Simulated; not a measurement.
# CaMnO3: magnetic states, part 3 of 4

The task, for CaMnO3: find which magnetic order is lowest.

DFT PBE, scalar-relativistic, plane waves, PAW for the base; runs at other levels say so in their headings and inputs. Earlier steps stand in the parts before. Steps at another level of theory say so in their titles or inputs.

### Step 7. Magnetic start with r2SCAN: ferromagnetic

Contents of input.yaml:

```yaml
crystal:
  lattice:
    - [3.801716, 0.0, 0.0]
    - [0.0, 3.801716, 0.0]
    - [0.0, 0.0, 3.801716]
  atoms:
    - { symbol: Ca, position: [0.5, 0.5, 0.5] }
    - { symbol: Mn, position: [0.0, 0.0, 0.0], spin: 4.0 }
    - { symbol: O, position: [0.5, 0.0, 0.0] }
    - { symbol: O, position: [0.0, 0.5, 0.0] }
    - { symbol: O, position: [0.0, 0.0, 0.5] }
basis:
  ecutwfc: 500
kpoints:
  mp_grid: { grid: [10, 10, 10] }
hamiltonian:
  xc: r2scan
scf:
  occupations: { method: gaussian, width: 0.1 }
  lower_state_search: "off"
output:
  forces: true
  stress: true
  eigenvalues: true
  populations: true
magnetization:
  spin_polarized: true
```

Command:

```sh
dft run input.yaml --threads 1 --pin off --max-ram 2560MiB --backend cpu --events-out ev --progress --plain --runs-dir out
```

Output:

```text
Warning: RAYON_NUM_THREADS=1 ignored (pool sized by the plan → 1); use --threads N
Engine: dft, x86_64-unknown-linux-gnu
Pseudopotentials: kind: paw
Pseudopotential: Ca, paw, valence charge 10, recommended cutoff 500 eV (meta_gga), Ca.paw
Pseudopotential: Mn, paw, valence charge 15, recommended cutoff 500 eV (meta_gga), Mn.paw
Pseudopotential: O, paw, valence charge 6, recommended cutoff 500 eV (meta_gga), O.paw
Functional definition: r2SCAN
  parameter k0 = 0.174
  parameter k1 = 0.065
  parameter a1 = 4.9479
  exchange = r2scan_x(k0 = k0, k1 = k1, a1 = a1)
  correlation = r2scan_c
Crystal: 5 atoms, lattice volume = 54.946 Å³
Basis set: ecut = 500 eV, 1365 PW (Γ), exchange–correlation on 120×120×120 points (64 copies of the dense FFT grid, shifted against one another)
Bands: 29, of which v1, the nominal top of the filled ones, is band 22 counted from 1 (21 counted from 0)
Symmetry: 48 space group operations
Space group: Pm-3m (ITA 221), of the structure as read, at distance tolerance 3.8e-5 Å
Magnetic group: BNS 221.92 (UNI 1594), of the structure as read, at distance tolerance 3.8e-5 Å
k-points: 56 of 1000
Non-local potential: Ca, projectors of the file, l = 0: 3, l = 1: 2, l = 2: 2
Non-local potential: Mn, projectors of the file, l = 0: 3, l = 1: 2, l = 2: 3, l = 3: 1
Non-local potential: O, projectors of the file, l = 0: 2, l = 1: 2, l = 2: 1
PAW form: soft (Blöchl's): semilocal exchange-correlation on the pseudo side does not see the compensation charge
PAW frozen core: Ca, regenerated for the run's functional (the file was generated under x = pbe(κ = 0.804, μ = 0.2195149727645171), c = pbe(β = 0.06672455060314922))
PAW frozen core: Mn, regenerated for the run's functional (the file was generated under x = pbe(κ = 0.804, μ = 0.2195149727645171), c = pbe(β = 0.06672455060314922))
PAW frozen core: O, regenerated for the run's functional (the file was generated under x = pbe(κ = 0.804, μ = 0.2195149727645171), c = pbe(β = 0.06672455060314922))
PAW one-centre angular grid: Ca, 302 points (default); XC on 160 Gauss nodes
PAW one-centre angular grid: Mn, 590 points (default); XC on 160 Gauss nodes
PAW one-centre angular grid: O, 302 points (default); XC on 160 Gauss nodes
Initial density: superposition of atomic densities (chi_scale 0.1, normalization cell, long waves kept (reshape's long-wave potential 0.00 eV rms))
Starting moments: Σ|m| = 4 μB on 1 of 5 sites
Initial wavefunctions: pseudopotential atomic-orbital guess
Functional: x = r2scan, c = r2scan; τ floored in thin density (d = 2e-4 eV/Å³)
SCF iter   1: F=-7430.906912 eV  HF=-7435.876572 eV  |F-HF|=4.97e0  |Δ(HF+E_count)|=         —  Δρ=6.27e-2 (↑6.27e-2 ↓6.22e-2)  dr2=6.41e0  dr2_τ=3.74e-2  dr2_m=2.30e-1  M=3.401 μB ∫|m|=3.777 μB  β_m=0.30  ethr=3.10e-3  ⟨swp⟩=7.4  Hψ=15850  notcnv=0
preconditioner: auto → Kerker (q_TF=auto, 2.619 Å⁻¹)  [metal: Δε(μ)=0.015 eV  Ē_g=13.687 eV  σ=0.100 eV  W_gap=0.08  n_scr=18 (ndim 8)  ℏωp=28.8 eV  f_vac=0.000  D(μ)=2.57/eV (n_scr^D=26)]
spin=Collinear: Kerker preconditioning applied to the charge; magnetization (m = ρ↑ − ρ↓) channel mixes plain (no charge-response kernel on spin).
SCF iter   2: F=-7435.481688 eV  HF=-7435.698115 eV  |F-HF|=2.16e-1  |Δ(HF+E_count)|=   1.78e-1  Δρ=4.95e-2 (↑4.95e-2 ↓2.46e-2)  dr2=1.29e0  dr2_τ=3.81e-2  dr2_m=4.03e-1  M=3.000 μB ∫|m|=3.467 μB  β_m=1.20  ethr=3.10e-3  ⟨swp⟩=2.7  Hψ=7316  notcnv=0  defer=284
Mixer restart at iter 2: flushing history
spin-set hold released at iteration 2 (the charge has settled, or the pull on large starting moments outlasts its swing): the magnetisation degrees of freedom join the quasi-Newton model from the next iteration; the mixer history was flushed
SCF iter   3: F=-7436.056876 eV  HF=-7435.769208 eV  |F-HF|=2.88e-1  |Δ(HF+E_count)|=   7.11e-2  Δρ=1.90e-2 (↑1.83e-2 ↓1.90e-2)  dr2=4.73e-1  dr2_τ=9.37e-3  dr2_m=2.10e-2  M=3.048 μB ∫|m|=3.485 μB  β_m=1.20  ethr=3.01e-3  ⟨swp⟩=2.2  Hψ=6820  notcnv=0  defer=299  κ⁻¹=1.0e0(r=1)
SCF iter   4: F=-7436.153283 eV  HF=-7436.055146 eV  |F-HF|=9.81e-2  |Δ(HF+E_count)|=   2.86e-1  Δρ=1.42e-2 (↑1.42e-2 ↓1.29e-2)  dr2=2.75e-1  dr2_τ=4.16e-3  dr2_m=7.79e-3  M=3.082 μB ∫|m|=3.449 μB  β_m=1.20  ethr=1.10e-3  ⟨swp⟩=2.1  Hψ=4840  notcnv=0  defer=301  κ⁻¹=6.5e-2(r=2)
SCF iter   5: F=-7436.245293 eV  HF=-7436.237904 eV  |F-HF|=7.39e-3  |Δ(HF+E_count)|=   1.83e-1  Δρ=5.91e-3 (↑5.91e-3 ↓5.46e-3)  dr2=5.89e-2  dr2_τ=8.84e-4  dr2_m=2.80e-3  M=3.058 μB ∫|m|=3.320 μB  β_m=1.20  ethr=6.39e-4  ⟨swp⟩=2.5  Hψ=6186  notcnv=0  defer=302  κ⁻¹=2.6e-2(r=3)
SCF iter   6: F=-7436.266041 eV  HF=-7436.256257 eV  |F-HF|=9.78e-3  |Δ(HF+E_count)|=   1.84e-2  Δρ=3.15e-3 (↑3.15e-3 ↓2.78e-3)  dr2=1.17e-2  dr2_τ=3.46e-4  dr2_m=4.09e-4  M=3.052 μB ∫|m|=3.254 μB  β_m=1.20  ethr=1.37e-4  ⟨swp⟩=2.0  Hψ=6330  notcnv=0  defer=313  κ⁻¹=4.7e-3(r=4)
SCF iter   7: F=-7436.269535 eV  HF=-7436.262712 eV  |F-HF|=6.82e-3  |Δ(HF+E_count)|=   6.45e-3  Δρ=2.04e-3 (↑1.92e-3 ↓2.04e-3)  dr2=4.61e-3  dr2_τ=1.73e-4  dr2_m=3.87e-5  M=3.053 μB ∫|m|=3.238 μB  β_m=1.20  ethr=2.72e-5  ⟨swp⟩=2.5  Hψ=5381  notcnv=0  defer=310  κ⁻¹=8.2e-4(r=5)
SCF iter   8: F=-7436.271178 eV  HF=-7436.271018 eV  |F-HF|=1.61e-4  |Δ(HF+E_count)|=   8.31e-3  Δρ=7.54e-4 (↑7.42e-4 ↓7.54e-4)  dr2=9.60e-4  dr2_τ=1.51e-5  dr2_m=5.68e-5  M=3.055 μB ∫|m|=3.231 μB  β_m=1.20  ethr=1.07e-5  ⟨swp⟩=2.0  Hψ=6207  notcnv=0  defer=310  κ⁻¹=1.5e-4(r=6)
SCF iter   9: F=-7436.271317 eV  HF=-7436.271498 eV  |F-HF|=1.80e-4  |Δ(HF+E_count)|=   4.80e-4  Δρ=5.09e-4 (↑5.09e-4 ↓4.59e-4)  dr2=4.42e-4  dr2_τ=6.64e-6  dr2_m=2.48e-6  M=3.055 μB ∫|m|=3.228 μB  β_m=1.20  ethr=2.23e-6  ⟨swp⟩=2.0  Hψ=4524  notcnv=0  defer=310  κ⁻¹=3.8e-5(r=7)
SCF iter  10: F=-7436.271444 eV  HF=-7436.271429 eV  |F-HF|=1.57e-5  |Δ(HF+E_count)|=   6.92e-5  Δρ=2.05e-4 (↑2.05e-4 ↓2.04e-4)  dr2=4.81e-5  dr2_τ=1.59e-6  dr2_m=1.18e-6  M=3.054 μB ∫|m|=3.227 μB  β_m=1.20  ethr=1.03e-6  ⟨swp⟩=2.7  Hψ=5236  notcnv=0  defer=309  κ⁻¹=2.1e-5(r=8)
SCF iter  11: F=-7436.271448 eV  HF=-7436.271441 eV  |F-HF|=6.32e-6  |Δ(HF+E_count)|=   1.27e-5  Δρ=1.68e-4 (↑1.68e-4 ↓1.45e-4)  dr2=3.55e-5  dr2_τ=3.94e-7  dr2_m=9.72e-7  M=3.054 μB ∫|m|=3.227 μB  β_m=1.20  ethr=1.12e-7  ⟨swp⟩=2.2  Hψ=5124  notcnv=0  defer=308  κ⁻¹=4.2e-5(r=8)
SCF iter  12: F=-7436.271459 eV  HF=-7436.271449 eV  |F-HF|=1.02e-5  |Δ(HF+E_count)|=   7.38e-6  Δρ=7.49e-5 (↑6.48e-5 ↓7.49e-5)  dr2=4.10e-6  dr2_τ=1.97e-7  dr2_m=1.51e-7  M=3.054 μB ∫|m|=3.227 μB  β_m=1.20  ethr=8.26e-8  ⟨swp⟩=2.6  Hψ=5108  notcnv=0  defer=308  κ⁻¹=1.3e-5(r=8)
SCF iter  13: F=-7436.271459 eV  HF=-7436.271457 eV  |F-HF|=2.40e-6  |Δ(HF+E_count)|=   8.38e-6  Δρ=5.01e-5 (↑4.15e-5 ↓5.01e-5)  dr2=2.79e-6  dr2_τ=5.13e-8  dr2_m=4.41e-8  M=3.054 μB ∫|m|=3.227 μB  β_m=1.20  ethr=9.54e-9  ⟨swp⟩=2.1  Hψ=4532  notcnv=0  defer=308  κ⁻¹=7.6e-6(r=8)
SCF iter  14: F=-7436.271460 eV  HF=-7436.271460 eV  |F-HF|=3.17e-7  |Δ(HF+E_count)|=   2.88e-6  Δρ=1.12e-5 (↑1.12e-5 ↓8.76e-6)  dr2=1.23e-7  dr2_τ=3.41e-9  dr2_m=6.85e-9  M=3.054 μB ∫|m|=3.227 μB  β_m=1.20  ethr=6.49e-9  ⟨swp⟩=2.1  Hψ=4552  notcnv=0  defer=308  κ⁻¹=9.5e-6(r=8)
SCF iter  15: F=-7436.271460 eV  HF=-7436.271460 eV  |F-HF|=1.88e-7  |Δ(HF+E_count)|=   1.82e-7  Δρ=9.63e-6 (↑9.63e-6 ↓7.23e-6)  dr2=6.91e-8  dr2_τ=1.63e-9  dr2_m=3.40e-9  M=3.054 μB ∫|m|=3.227 μB  β_m=1.20  ethr=2.33e-10  ⟨swp⟩=9.3  Hψ=13259  notcnv=0  κ⁻¹=5.5e-6(r=8)
SCF iter  16: F=-7436.271460 eV  HF=-7436.271460 eV  |F-HF|=6.40e-8  |Δ(HF+E_count)|=   1.61e-7  Δρ=5.16e-6 (↑5.16e-6 ↓3.69e-6)  dr2=2.37e-8  dr2_τ=5.18e-10  dr2_m=9.03e-10  M=3.054 μB ∫|m|=3.227 μB  ethr=1.61e-10  ⟨swp⟩=4.8  Hψ=11269  notcnv=0
SCF 1 converged in 16 iterations: F = -7436.271460 eV  dr2 = 2.37e-8
this state was not tested for a lower state beside it, because the mixer in use, unlike msr1, does not test its closes by its own steps (another_mixer; see scf.mixing.algorithm and scf.lower_state_search)
SCF converged after 16 iterations
Magnetization: 3.0541 μB (23.0271 up, 19.9729 down)
Absolute magnetization: 3.2429 μB (∫|ρ↑−ρ↓|, with the PAW one-centre terms)
Spin contamination: 0.0437 ħ² per cell (⟨S²⟩ above its minimum at these occupations)
Per-site moments (μB) at R_I (Å): [(0.005890702183144971, 1.1088904050449762), (2.4809841566320694, 0.784103925), (0.0711591568667119, 0.784103925), (0.07115915686671266, 0.784103925), (0.07115915686671268, 0.784103925)]
Free energy (F): -7436.271460 eV
Harris-Foulkes:  -7436.271460 eV  (|F-HF|=6.40e-8)
Internal energy: -7436.269047 eV  (E = F + TS)
E sigma→0 (E₀):  -7436.270254 eV
Entropy (-TS):   -0.002413 eV (-0.483 meV/atom)
Fermi energy:    9.454695 eV
--- Per-component energies (eV) ---
  E_band       = -438.843900
  E_kinetic    = 1104.278185
  E_local      = -3821.970879  (includes V_loc(G=0)·N_el)
  E_nonlocal   = 442.753621
  E_hartree    = 1470.469343
  E_xc         = -467.636057
  E_vxc        = -673.361234  (∫ρ·V_xc dr)
  E_paw        = -2647.725851  (= ΣΔE_a)
  E_vpaw       = -474.420130  (= ΣTr[D̂ρ^β])
  E_aug_tail   = 0.003214  (compensation charges beyond the density's cutoff)
  E_vtau       = 42.933301  (kinetic-family band-sum trace: ∫τ·v_τ [+ j·A + Jᵃ·Aᵃ] dr)
  E_ewald      = -3515.841093
  E_core_change = -0.599531  (= ΣΔE_core)
  E_smearing   = -0.002413  (= −TS)
  E_closure    = 0.000000  (closes the sum)
  Σ components = -7436.271460   (vs F -7436.271460, Δ=0.00e0)
--- Forces (eV/Å), atoms counted from 1 ---
  atom   1  Ca     0.00000000    -0.00000000     0.00000000
  atom   2  Mn    -0.00000000     0.00000000    -0.00000000
  atom   3  O      0.00000000    -0.00000000     0.00000000
  atom   4  O      0.00000000     0.00000000     0.00000000
  atom   5  O      0.00000000    -0.00000000     0.00000000
  max |Σ_I F_I| component: 3.07e-29 eV/Å
--- Stress (GPa, compression-positive) ---
       -9.681026       0.000000       0.000000
       -0.000000      -9.681026       0.000000
        0.000000       0.000000      -9.681026
  P = ⅓ Tr σ = -9.6810 GPa (-96.810 kbar)
--- Band table (eV; the first three rows and the last of 112) ---
  k-point 0 ↑: bands = ["-75.4518", "-42.8897", "-42.8897", "-42.8897", "-31.1011", "-11.1880", "-11.1880", "-11.1880", "-9.9978", "-8.4582", "-8.4582", "5.1509", "5.1509", "5.1509", "6.2163", "6.2163", "6.2163", "7.8711", "7.8711", "7.8711", "8.5930", "8.5930", "8.5930", "9.3434", "9.3434", "14.9096", "14.9096", "15.9357", "16.5287"]
  k-point 1 ↑: bands = ["-75.4517", "-42.8902", "-42.8897", "-42.8897", "-31.1003", "-11.2456", "-11.1865", "-11.1865", "-9.9104", "-8.4544", "-8.4516", "4.9782", "5.1332", "5.1332", "6.1195", "6.1195", "6.2187", "7.7881", "7.9579", "7.9579", "8.0055", "8.6106", "8.6106", "9.3448", "9.9815", "15.0299", "15.0546", "16.1614", "16.5317"]
  k-point 2 ↑: bands = ["-75.4517", "-42.8915", "-42.8896", "-42.8896", "-31.0982", "-11.3743", "-11.1823", "-11.1823", "-9.6922", "-8.4446", "-8.4443", "4.5441", "5.0875", "5.0875", "5.9068", "5.9068", "6.2252", "7.2968", "7.5831", "8.1105", "8.1105", "8.6918", "8.6918", "9.3476", "10.8140", "15.3636", "15.4257", "16.5395", "16.7793"]
  k-point 55 ↓: bands = ["-71.5048", "-38.9549", "-38.9549", "-38.9549", "-31.0719", "-11.2698", "-11.2698", "-11.2698", "-8.3461", "-8.3461", "-8.3461", "3.0758", "4.2877", "4.2877", "4.9102", "4.9102", "4.9102", "9.5039", "9.5039", "9.5039", "12.8429", "12.8429", "12.8429", "15.5734", "15.5734", "16.1231", "16.1231", "16.1231", "17.4208"]
--- Löwdin populations: 5 sites ---
  site symbol       q [e]    m [muB]
     0     Ca      8.2877     0.0127
     1     Mn     13.5723     2.6899
     2      O      6.9313     0.1080
     3      O      6.9313     0.1080
     4      O      6.9313     0.1080
  spilling = 0.008046 (of n_electrons = 43.000000)
```

Run time: 33 s. Hardware: 1 thread of AMD EPYC 7B13 (Zen 3), shared host; peak memory 0.63 GiB.

This run gives -1487.2541 eV/atom at zero smearing, pressure -9.68 GPa and no gap on the mesh. Site moments in spheres: Mn +2.48, O +0.07 (×3) μB; cell moment 3.05 μB. The log warns that the state wasn't tested for a lower one.

(Continued in part 4 of 4.)
